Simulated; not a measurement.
# F2H4N2Zr: a spread of methods and bases

Aim: run F2H4N2Zr under a spread of inputs, and see what each costs and gives.

The runs use an electronic-structure code, Gaussian basis; the settings change from run to run.

**1. The relaxed structure**

An earlier PBE0-D4 in a triple-zeta def2 set relaxation fixed the geometry. Zr takes a core potential in def2 sets; no spin-orbit term is included.

SMILES `[NH2][Zr]([NH2])([F])[F]`, 9 atoms, charge 0, spin multiplicity 1.

Atoms are counted from 1 here; the program's logs count them from 0.

Bond lengths: N1–Zr2 2.029 Å, N1–H6 1.010 Å, N1–H7 1.011 Å, Zr2–N3 2.024 Å, Zr2–F4 1.917 Å, Zr2–F5 1.917 Å, N3–H8 1.012 Å, N3–H9 1.012 Å. Angles: Zr2–N1–H6 126.1°, Zr2–N1–H7 125.1°, H6–N1–H7 108.8°, N1–Zr2–N3 106.2°, N1–Zr2–F4 108.7°, N1–Zr2–F5 108.8°, N3–Zr2–F4 111.0°, N3–Zr2–F5 110.9°, F4–Zr2–F5 111.2°, Zr2–N3–H8 125.6°, Zr2–N3–H9 125.6°, H8–N3–H9 108.5°.

**2. wB97X-V/def2-TZVP**

Options: charge +1, multiplicity 2, high accuracy.

in.yaml

```yaml
crystal:
  periodic: [false, false, false]
  atoms:
    - {symbol: N, position_ang: [-1.407246, 0.845239, -0.416161]}
    - {symbol: Zr, position_ang: [0.457602, 0.057629, -0.549299]}
    - {symbol: N, position_ang: [0.776434, -0.931564, 1.187157]}
    - {symbol: F, position_ang: [0.513871, -1.143110, -2.042778]}
    - {symbol: F, position_ang: [1.717686, 1.486626, -0.762669]}
    - {symbol: H, position_ang: [-2.036923, 0.755706, 0.368268]}
    - {symbol: H, position_ang: [-1.858011, 1.396417, -1.134593]}
    - {symbol: H, position_ang: [0.603132, -1.915787, 1.344447]}
    - {symbol: H, position_ang: [1.233446, -0.551166, 2.005637]}
basis:
  gaussian: {orbitals: def2-TZVP}
total_charge: 1
magnetization: {spin_polarized: true, initial_magnetization: 1}
hamiltonian: {xc: {name: wB97X-V}}
accuracy: high
```

On the command line:

```sh
$ dft run in.yaml --threads 4 --pin off --events-out ev --progress --plain --max-ram 10444MiB
```

The program printed:

```text
Functional definition: wB97X-V
  name "wB97X-V"
  cite "Mardirossian & Head-Gordon, Phys. Chem. Chem. Phys. 16, 9904 (2014) doi:10.1039/C3CP54374A"
  cite "Becke, J. Chem. Phys. 107, 8554 (1997) doi:10.1063/1.475007"
  cite "Vydrov & Van Voorhis, J. Chem. Phys. 133, 244103 (2010) doi:10.1063/1.3521275"
  parameter omega = 0.3/bohr
  parameter cx = 0.167
  parameter cx1 = 0.603
  parameter cx2 = 1.194
  parameter css0 = 0.556
  parameter css1 = -0.257
  parameter cos0 = 1.219
  parameter cos1 = -1.850
  parameter b = 6.0
  parameter c = 0.01
  exchange = spin_sum(e_x_unif_sr(omega)*poly(b97_u_x, 1 - cx, cx1, cx2)) + cx*exact_x_sr(omega) + exact_x_lr(omega)
  correlation = spin_sum(e_c_pw_same_spin*poly(b97_u_same, css0, css1))
      + integral(e_c_pw_opposite_spin*poly(b97_u_opposite, cos0, cos1)) + vv10(b, c)
3361 factors; integrals over basis functions are off by at most 5.4e-8 eV
492 factors; integrals over basis functions are off by at most 2.7e-9 eV
mean field evaluation 1: about -9737.7858 eV, gradient 7.6e1 eV
mean field evaluation 2: about -9709.7811 eV, gradient 1.2e2 eV
mean field evaluation 4: about -9756.4327 eV, gradient 4.5e0 eV
mean field evaluation 8: about -9756.5786 eV, gradient 4.9e-1 eV
mean field evaluation 16: about -9756.5870 eV, gradient 4.8e-2 eV
mean field evaluation 32: about -9756.5874 eV, gradient 2.3e-5 eV
mean field -9756.58744227 eV, -358.5479752509 hartree, gradient 8.3e-8 eV, S^2 0.753041; 2 other end points of the search recorded, 0 dependent functions left out
reference -9756.58744185 eV, -358.5479752355 hartree; 24, 23 occupied and 164, 165 virtual orbitals, 3361 factors
Total energy: -9756.58744185 eV, -358.5479752355 hartree
```

Wall time 92 s (4 threads of Arm Neoverse V2, shared host); peak memory 1.8 GiB.

⟨S²⟩ 0.753.

**3. revPBE0/x2c-TZVPPall**

Set apart from the defaults: relativity set to scalar, high accuracy.

Changes to in.yaml since step 2:

```diff
@@ -13,6 +13,5 @@
 basis:
-  gaussian: {orbitals: def2-TZVP}
-total_charge: 1
-magnetization: {spin_polarized: true, initial_magnetization: 1}
-hamiltonian: {xc: {name: wB97X-V}}
+  gaussian: {orbitals: x2c-TZVPPall}
+hamiltonian: {xc: {name: revPBE0}, pseudopotentials: {relativity: scalar}}
 accuracy: high
+output: {forces: true}
```

Launched as before.

The program printed, cut to the lines that bear on the results:

```text
Functional definition: revPBE0
  name "revPBE0"
  cite "Zhang & Yang, Phys. Rev. Lett. 80, 890 (1998) doi:10.1103/PhysRevLett.80.890"
  cite "Adamo & Barone, J. Chem. Phys. 110, 6158 (1999) doi:10.1063/1.478522"
  cite "Perdew, Burke & Ernzerhof, Phys. Rev. Lett. 77, 3865 (1996) doi:10.1103/PhysRevLett.77.3865"
[...]
4411 factors; integrals over basis functions are off by at most 4.2e-8 eV
[...]
mean field -106405.64358042 eV, -3910.3352772448 hartree, gradient 6.2e-8 eV, S^2 0.000000; 0 other end points of the search recorded, 0 dependent functions left out
[...]
reference -106405.64358685 eV, -3910.3352774810 hartree; 38, 38 occupied and 221, 221 virtual orbitals, 4411 factors
Total energy: -106405.64358685 eV, -3910.3352774810 hartree
Relativity: scalar
Atom 0 at    -1.407246     0.845239    -0.416161 Å, force    -0.089683     0.037451     0.007653 eV/Å
Atom 1 at     0.457602     0.057629    -0.549299 Å, force     0.036153     0.009466    -0.053717 eV/Å
Atom 2 at     0.776434    -0.931564     1.187157 Å, force     0.023615    -0.053675     0.088426 eV/Å
Atom 3 at     0.513871    -1.143110    -2.042778 Å, force     0.005116    -0.030784    -0.041989 eV/Å
Atom 4 at     1.717686     1.486626    -0.762669 Å, force     0.036056     0.036762    -0.009433 eV/Å
Atom 5 at    -2.036923     0.755706     0.368268 Å, force    -0.008253     0.014697    -0.023355 eV/Å
Atom 6 at    -1.858011     1.396417    -1.134593 Å, force    -0.006597    -0.006199     0.019867 eV/Å
Atom 7 at     0.603132    -1.915787     1.344447 Å, force     0.011763     0.017119     0.016239 eV/Å
Atom 8 at     1.233446    -0.551166     2.005637 Å, force    -0.008169    -0.024837    -0.003691 eV/Å
Dipole moment:    -0.292317    -0.095698     0.470958 e Å
```

Wall time 24 s (4 threads of Arm Neoverse V2, shared host); peak memory 2 GiB.

Largest force 0.106 eV/Å, dipole 2.70 D.

**4. B2PLYP/ANO-RCC-VTZP**

Changes to in.yaml since step 3:

```diff
@@ -13,5 +13,4 @@
 basis:
-  gaussian: {orbitals: x2c-TZVPPall}
-hamiltonian: {xc: {name: revPBE0}, pseudopotentials: {relativity: scalar}}
-accuracy: high
+  gaussian: {orbitals: ANO-RCC-VTZP}
+hamiltonian: {xc: {name: B2PLYP}}
 output: {forces: true}
```

The command is unchanged.

The program printed, cut to the lines that bear on the results:

```text
Functional definition: B2PLYP
  name "B2PLYP"
  cite "Grimme, J. Chem. Phys. 124, 034108 (2006) doi:10.1063/1.2148954"
  cite "Becke, Phys. Rev. A 38, 3098 (1988) doi:10.1103/PhysRevA.38.3098"
  cite "Lee, Yang & Parr, Phys. Rev. B 37, 785 (1988) doi:10.1103/PhysRevB.37.785"
[...]
1571 factors; integrals over basis functions are off by at most 1.0e-3 eV
[...]
mean field -106383.94896200 eV, -3909.5380147229 hartree, gradient 6.0e-6 eV, S^2 0.000000; 0 other end points of the search recorded, 0 dependent functions left out
18 core orbitals not correlated: weight in the atoms' cores, before any rotation towards them, 1.000 or more for the frozen orbitals, at most 0.000 for the correlated occupied ones
reference -106383.94916339 eV, -3909.5380221238 hartree; 20, 20 occupied and 206, 206 virtual orbitals, 1571 factors
second order -44.14293720 eV of doubles, -0.00000000 eV of singles
[...]
Total energy: -106395.86775643 eV, -3909.9760223394 hartree
Relativity: scalar
Atom 0 at    -1.407246     0.845239    -0.416161 Å, force    -0.178264     0.073463     0.016672 eV/Å
Atom 1 at     0.457602     0.057629    -0.549299 Å, force     0.049269     0.010415    -0.068080 eV/Å
Atom 2 at     0.776434    -0.931564     1.187157 Å, force     0.046470    -0.094913     0.151774 eV/Å
Atom 3 at     0.513871    -1.143110    -2.042778 Å, force     0.010678    -0.101999    -0.117562 eV/Å
Atom 4 at     1.717686     1.486626    -0.762669 Å, force     0.108441     0.111297    -0.013893 eV/Å
Atom 5 at    -2.036923     0.755706     0.368268 Å, force    -0.019797     0.014718    -0.012445 eV/Å
Atom 6 at    -1.858011     1.396417    -1.134593 Å, force    -0.019322     0.004324     0.010040 eV/Å
Atom 7 at     0.603132    -1.915787     1.344447 Å, force     0.005542     0.000179     0.020862 eV/Å
Atom 8 at     1.233446    -0.551166     2.005637 Å, force    -0.003016    -0.017483     0.012631 eV/Å
Dipole moment:    -0.297052    -0.097881     0.479891 e Å
```

It took 36 s on 4 threads of Arm Neoverse V2, shared host; peak memory 1.2 GiB.

Largest force 0.194 eV/Å, dipole 2.75 D.

**5. B97/def2-TZVPD**

Set apart from the defaults: charge -1, multiplicity 2, restricted open-shell orbitals, density fitting with def2-universal-jkfit.

Changes to in.yaml since step 4:

```diff
@@ -13,4 +13,6 @@
 basis:
-  gaussian: {orbitals: ANO-RCC-VTZP}
-hamiltonian: {xc: {name: B2PLYP}}
+  gaussian: {orbitals: def2-TZVPD, fitting: {mean_field: def2-universal-jkfit}}
+total_charge: -1
+magnetization: {spin_polarized: false, initial_magnetization: 1}
+hamiltonian: {xc: {name: B97}}
 output: {forces: true}
```

Same command.

The program printed, cut to the lines that bear on the results:

```text
Functional definition: B97
  name "B97"
  cite "Becke, J. Chem. Phys. 107, 8554 (1997) doi:10.1063/1.475007"
[...]
      + integral(e_c_pw_opposite_spin*poly(b97_u_opposite, cos0, cos1, cos2))
635 factors; integrals over basis functions are off by at most 1.6e0 eV
[...]
mean field -9766.63844856 eV, -358.9173429191 hartree, gradient 1.0e-5 eV, S^2 0.750000; 12 other end points of the search recorded, 0 dependent functions left out
[...]
reference -9766.63851500 eV, -358.9173453609 hartree; 25, 24 occupied and 205, 206 virtual orbitals, 635 factors
Total energy: -9766.63851500 eV, -358.9173453609 hartree
Atom 0 at    -1.407246     0.845239    -0.416161 Å, force    -0.056626     0.092703    -0.137095 eV/Å
Atom 1 at     0.457602     0.057629    -0.549299 Å, force    -0.484005    -0.232667     0.926205 eV/Å
Atom 2 at     0.776434    -0.931564     1.187157 Å, force     0.132179     0.038244    -0.202989 eV/Å
Atom 3 at     0.513871    -1.143110    -2.042778 Å, force     0.147681    -0.369511    -0.708297 eV/Å
Atom 4 at     1.717686     1.486626    -0.762669 Å, force     0.558504     0.524649    -0.271950 eV/Å
Atom 5 at    -2.036923     0.755706     0.368268 Å, force    -0.142147    -0.071521     0.282408 eV/Å
Atom 6 at    -1.858011     1.396417    -1.134593 Å, force    -0.069213     0.108482    -0.159972 eV/Å
Atom 7 at     0.603132    -1.915787     1.344447 Å, force    -0.171751    -0.323292    -0.000103 eV/Å
Atom 8 at     1.233446    -0.551166     2.005637 Å, force     0.085379     0.232914     0.271794 eV/Å
Dipole moment:     0.382062     0.189065    -0.745704 e Å
```

It took 46 s on 4 threads of Arm Neoverse V2, shared host; peak memory 0.82 GiB.

Largest force 1.071 eV/Å.

**6. revPBE0/def2-mTZVPP**

Changes to in.yaml since step 5:

```diff
@@ -13,6 +13,4 @@
 basis:
-  gaussian: {orbitals: def2-TZVPD, fitting: {mean_field: def2-universal-jkfit}}
-total_charge: -1
-magnetization: {spin_polarized: false, initial_magnetization: 1}
-hamiltonian: {xc: {name: B97}}
+  gaussian: {orbitals: def2-mTZVPP}
+hamiltonian: {xc: {name: revPBE0}}
 output: {forces: true}
```

Same command.

The program printed, cut to the lines that bear on the results:

```text
Functional definition: revPBE0
  name "revPBE0"
  cite "Zhang & Yang, Phys. Rev. Lett. 80, 890 (1998) doi:10.1103/PhysRevLett.80.890"
  cite "Adamo & Barone, J. Chem. Phys. 110, 6158 (1999) doi:10.1063/1.478522"
  cite "Perdew, Burke & Ernzerhof, Phys. Rev. Lett. 77, 3865 (1996) doi:10.1103/PhysRevLett.77.3865"
[...]
1250 factors; their error is unknown
[...]
mean field -9765.61914746 eV, -358.8798842949 hartree, gradient 4.4e-5 eV, S^2 0.000000; 0 other end points of the search recorded, 0 dependent functions left out
[...]
reference -9765.61922298 eV, -358.8798870699 hartree; 24, 24 occupied and 125, 125 virtual orbitals, 1250 factors
Total energy: -9765.61922298 eV, -358.8798870699 hartree
Atom 0 at    -1.407246     0.845239    -0.416161 Å, force    -0.276711     0.113833     0.026870 eV/Å
Atom 1 at     0.457602     0.057629    -0.549299 Å, force    -0.079029    -0.030145     0.135568 eV/Å
Atom 2 at     0.776434    -0.931564     1.187157 Å, force     0.024592    -0.142820     0.271302 eV/Å
Atom 3 at     0.513871    -1.143110    -2.042778 Å, force     0.011183    -0.321702    -0.400702 eV/Å
Atom 4 at     1.717686     1.486626    -0.762669 Å, force     0.334990     0.385637    -0.056701 eV/Å
Atom 5 at    -2.036923     0.755706     0.368268 Å, force    -0.027087     0.002161     0.020376 eV/Å
Atom 6 at    -1.858011     1.396417    -1.134593 Å, force    -0.014863     0.018884    -0.024490 eV/Å
Atom 7 at     0.603132    -1.915787     1.344447 Å, force     0.003701    -0.034761     0.003100 eV/Å
Atom 8 at     1.233446    -0.551166     2.005637 Å, force     0.023225     0.008914     0.024678 eV/Å
Dipole moment:    -0.301223    -0.097598     0.483272 e Å
```

Run time: 1.9 s. Hardware: 4 threads of Arm Neoverse V2, shared host; peak memory 0.34 GiB.

Largest force 0.514 eV/Å, dipole 2.78 D.

(Continued in part 2 of 2.)
